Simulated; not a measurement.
**EuCu2Sb2 (P4/nmm): relaxation of cell and ions**

What cell does EuCu2Sb2 (P4/nmm) relax to? The task is a relaxation of cell and ions, for EuCu2Sb2 (P4/nmm).

All numbers are computed with the Python package of the program. Level of theory: DFT LDA, plane waves, PAW.

## (1) The system

It takes space group P4/nmm (No. 129, tetragonal). The conventional cell has a = 4.532 Å, b = 4.532 Å, c = 10.641 Å, α = 90.00°, β = 90.00°, γ = 90.00°. Eu (site symmetry 4mm) is surrounded by 8 Cu at 3.39 to 3.49 Å and 8 Sb at 3.40 to 3.60 Å. Around Cu (site symmetry -4m2) lie 4 Sb at 2.65 Å and 4 Cu at 3.20 Å and 4 Eu at 3.39 Å. Around Cu (site symmetry 4mm) lie 5 Sb at 2.53 to 2.67 Å. Sb (site symmetry -4m2) has 4 Cu at 2.67 Å in its first shell of neighbours. Sb (site symmetry 4mm) has 5 Cu at 2.53 to 2.65 Å in its first shell of neighbours.

The script reads POSCAR:

```text
EuCu2Sb2
1.0
   4.53240065    0.00000000    0.00000000
   0.00000000    4.53240065    0.00000000
   0.00000000    0.00000000   10.64077835
Eu Cu Sb
2 4 4
Direct
   0.50000000    0.00000000    0.23705797
   0.00000000    0.50000000    0.76294203
   0.00000000    0.00000000    0.00000000
   0.50000000    0.50000000    0.00000000
   0.50000000    0.00000000    0.63265517
   0.00000000    0.50000000    0.36734483
   0.00000000    0.00000000    0.50000000
   0.50000000    0.50000000    0.50000000
   0.50000000    0.00000000    0.87027921
   0.00000000    0.50000000    0.12972079
```

## (2) The script

Contents of eucu2sb2_vcrelax.py:

```python
"""Variable-cell relaxation of EuCu2Sb2."""

import dft as az
from ase import Atoms
from ase.data import atomic_numbers
from ase.io import read
from ase.io import write
import numpy as np
import spglib

def edges_and_angles(cell):
    cell = np.asarray(cell)
    a, b, c = np.linalg.norm(cell, axis=1)
    cosines = cell[1] @ cell[2] / (b * c), cell[0] @ cell[2] / (a * c), cell[0] @ cell[1] / (a * b)
    return (a, b, c, *np.degrees(np.arccos(cosines)))


def main() -> None:
    atoms = read("POSCAR", format="vasp")
    system = az.Crystal.from_ase(atoms).moments(Eu=7)

    # edges free, angles fixed
    model = (
        system.calculation()
        .functional("lda")
        .kpoints(7, 7, 3)  # the mesh must be finer for metals
        .occupations("fermi_dirac")  # smearing steadies the SCF of a metal
        .spin("collinear")
        .relax(force_tolerance=0.02, fix_cell=["angles"])  # relax until the tolerances are met
        .band_table()
    )
    steps = []


    def collect(event):
        if event["event"] == "relax_step":
            steps.append(event["data"])


    done = model.session().plan().execute(on_event=collect)
    data = done.report
    print("step   energy (eV)     max comp. (eV/A)   P (GPa)  SCF")
    for s in steps:
        print(f"{s['step']:4d} {s['lagrangian_ev']:15.5f} {s['allowed_force_max_ev_ang']:12.4f} {s['pressure_gpa']:10.3f} {s['n_scf']:5d}")

    first, last = steps[0], steps[-1]
    symbols = [site.symbol for site in done.lattice.sites]
    print(f"energy gained {first['lagrangian_ev'] - last['lagrangian_ev']:.4f} eV in {len(steps) - 1} steps")
    for label, vectors in (("before", first["cell_ang"]), ("after", done.lattice.cell_ang)):
        print(label, "a b c (A) {:.4f} {:.4f} {:.4f}  angles {:.2f} {:.2f} {:.2f}".format(*edges_and_angles(vectors)), f" V = {abs(np.linalg.det(vectors)):.3f} A^3")
    print("final stress xx yy zz (GPa, compression positive):", np.round(np.diag(data["stress_gpa"]), 3) + 0.0)

    relaxed = Atoms(symbols, positions=[site.position_ang for site in done.lattice.sites], cell=done.lattice.cell_ang, pbc=True)
    write("relaxed.vasp", relaxed, format="vasp")

    fractions = [site.position_frac for site in done.lattice.sites]
    numbers = [atomic_numbers[s] for s in symbols]
    for tolerance in (1e-3, 1e-2, 1e-1):
        print(f"space group at {tolerance} A:", spglib.get_spacegroup((done.lattice.cell_ang, fractions, numbers), symprec=tolerance))

    for key in ("converged", "n_iterations", "n_electrons", "n_kpoints", "n_pw", "n_symmetry_ops", "free_energy_ev", "fermi_energy_ev"):
        print(f"{key:18s} {data[key]}")

    print("site moments (muB):", [round(m, 2) for m in data["site_moments_mub"]])
    print("electrons up, down:", [round(n, 3) for n in data["spin_occupation_sums"]])

    edges = data.get("band_edges_ev")
    if edges:
        print(f"band edges on the mesh: {edges[0]:.3f} and {edges[1]:.3f} eV, gap {edges[1] - edges[0]:.3f} eV")
    else:
        print("no band edges reported (a metal, or a gap too narrow for this smearing); Fermi level", round(data["fermi_energy_ev"], 3), "eV")


if __name__ == "__main__":
    main()
```

## (3) The calls as engine input

The package turns the script's settings into the engine's input:

```yaml
crystal:
  lattice:
    - [4.53240065, 0.0, 0.0]
    - [0.0, 4.53240065, 0.0]
    - [0.0, 0.0, 10.64077835]
  atoms:
    - { symbol: Eu, position: [0.5, 0.0, 0.23705796999999998] }
    - { symbol: Eu, position: [0.0, 0.5, 0.7629420299999999] }
    - { symbol: Cu, position: [0.0, 0.0, 0.0] }
    - { symbol: Cu, position: [0.5, 0.5, 0.0] }
    - { symbol: Cu, position: [0.5, 0.0, 0.63265517] }
    - { symbol: Cu, position: [0.0, 0.5, 0.36734483] }
    - { symbol: Sb, position: [0.0, 0.0, 0.5] }
    - { symbol: Sb, position: [0.5, 0.5, 0.5] }
    - { symbol: Sb, position: [0.5, 0.0, 0.8702792099999999] }
    - { symbol: Sb, position: [0.0, 0.5, 0.12972079] }
kpoints:
  mp_grid:
    grid: [7, 7, 3]
hamiltonian:
  xc: lda
magnetization:
  spin_polarized: true
  per_species:
    Eu: 7.0
scf:
  occupations:
    method: fermi_dirac
relax:
  f_tol: 0.02
  cell:
    fix: [angles]
output:
  eigenvalues: true
```

## (4) The run

Launch:

```
$ python eucu2sb2_vcrelax.py
```

The log of the run:

```text
DeckWarning: basis.ecutwfc = 420 eV, auto-derived from the records' recommended cutoffs: set by Eu (normal level)
step   energy (eV)     max comp. (eV/A)   P (GPa)  SCF
   1    -68702.06159       0.0728     -5.207    18
   2    -68702.28561       0.1621      2.521    15
   3    -68702.33439       0.0082     -0.381    13
   4    -68702.33637       0.0066     -0.063     9
   5    -68702.33662       0.0160     -0.019    11
   6    -68702.33680       0.0054      0.018    13
   7    -68702.32925       0.0054      0.019    13
energy gained 0.2677 eV in 6 steps
before a b c (A) 4.5324 4.5324 10.6408  angles 90.00 90.00 90.00  V = 218.590 A^3
after a b c (A) 4.4352 4.4352 10.3319  angles 90.00 90.00 90.00  V = 203.240 A^3
final stress xx yy zz (GPa, compression positive): [0.011 0.011 0.037]
space group at 0.001 A: P4/nmm (129)
space group at 0.01 A: P4/nmm (129)
space group at 0.1 A: P4/nmm (129)
converged          True
n_iterations       13
n_electrons        170.0
n_kpoints          20
n_pw               4003
n_symmetry_ops     16
free_energy_ev     -68702.32925014122
fermi_energy_ev    14.092396085285257
site moments (muB): [6.74, 6.74, -0.02, -0.02, -0.01, -0.01, -0.01, -0.01, -0.02, -0.02]
electrons up, down: [91.802, 78.198]
no band edges reported (a metal, or a gap too narrow for this smearing); Fermi level 14.092 eV
```

(Warnings from the package without file and line.)

Run time: 14 min. Hardware: 1 thread of Arm Neoverse V1, shared host; peak memory 1.1 GiB.

relaxed.vasp, as written:

```text
Eu Cu Sb
 1.0000000000000000
     4.4352012495551714    0.0000000000000000    0.0000000000000000
     0.0000000000000000    4.4352012495551714    0.0000000000000000
     0.0000000000000000    0.0000000000000000   10.3319417053805189
 Eu  Cu  Sb
   2   4   4
Cartesian
  2.2176006247775857 -0.0000000000000000  2.4495442636232139
 -0.0000000000000000  2.2176006247775857  7.8823974417573037
 -0.0000000000000000 -0.0000000000000000 -0.0000000000000000
  2.2176006247775857  2.2176006247775857 -0.0000000000000000
  2.2176006247775857 -0.0000000000000000  6.5339927585341266
  0.0000000000000000  2.2176006247775857  3.7979489468463918
  0.0000000000000000  0.0000000000000000  5.1659708526902595
  2.2176006247775857  2.2176006247775857  5.1659708526902595
  2.2176006247775857 -0.0000000000000000  8.9948999971216459
 -0.0000000000000000  2.2176006247775857  1.3370417082588699
```

A comment line of the script is reworded here; the code is as run.

## (5) Size and end state of the run

The report of the run holds:

```tsv
item	value
SCF cycles in all	92
k-points solved	20
plane waves	4003
bands	111
valence electrons	170
free energy (eV)	-68702.32925
Fermi level (eV)	14.092
pressure (GPa; positive when compressed)	0.02
```

## (6) How the relaxation went

Step by step:

| step | energy from step 1 (eV/cell) | largest force component (eV/Å) | pressure (GPa) | volume (Å³) |
| --- | --- | --- | --- | --- |
| 1 | 0.0000 | 0.0728 | -5.21 | 218.59 |
| 2 | -0.2240 | 0.1621 | 2.52 | 197.86 |
| 3 | -0.2728 | 0.0082 | -0.38 | 204.20 |
| 4 | -0.2748 | 0.0066 | -0.06 | 203.43 |
| 5 | -0.2750 | 0.0160 | -0.02 | 203.37 |
| 6 | -0.2752 | 0.0054 | 0.02 | 203.24 |
| 7 | -0.2677 | 0.0054 | 0.02 | 203.24 |

Step 1 is the start. Step 7 repeats the geometry before it on a plane-wave basis chosen anew for that cell, so its energy need not be comparable with the rows above.

|  | before | after | change |
| --- | --- | --- | --- |
| a (Å) | 4.532 | 4.435 | -2.1 % |
| b (Å) | 4.532 | 4.435 | -2.1 % |
| c (Å) | 10.641 | 10.332 | -2.9 % |
| volume (Å³/atom) | 21.86 | 20.32 | -7.0 % |
| shortest distance (Å) | 2.529 | 2.461 | -2.7 % |
| space group (0.01 Å) | P4/nmm | P4/nmm | same |

Forces and stress were held to the start's 16 operations: a distortion of lower symmetry was not tested.

## (7) Outcome

| quantity | value |
| --- | --- |
| free energy | -68702.3293 eV (-6870.2329 eV/atom) |
| moment, net / absolute | 13.60 / 13.96 μB per cell |
| moves of the relaxation | 5 |
| energy gained (ahead of the last change of basis) | 27.5 meV/atom |
| last largest force component | 0.0054 eV/Å |
| relaxed conventional cell | a = 4.435 Å, b = 4.435 Å, c = 10.332 Å, α = 90.00°, β = 90.00°, γ = 90.00° |
| space group at the end | P4/nmm |

**Reading.** Open f shells: without a Hubbard U, without spin-orbit coupling; the state reached hangs on the start and needn't be the lowest. The zero of the levels is a convention of the potentials, so an absolute Fermi energy is no work function. Energies along a relaxation are free energies. Rows at an unchanged volume are solved on a plane-wave basis chosen afresh for that cell, so the energy jumps there and such rows are no steps of the walk. The structure comes from a database of computed cells and needn't be a stable or known phase.
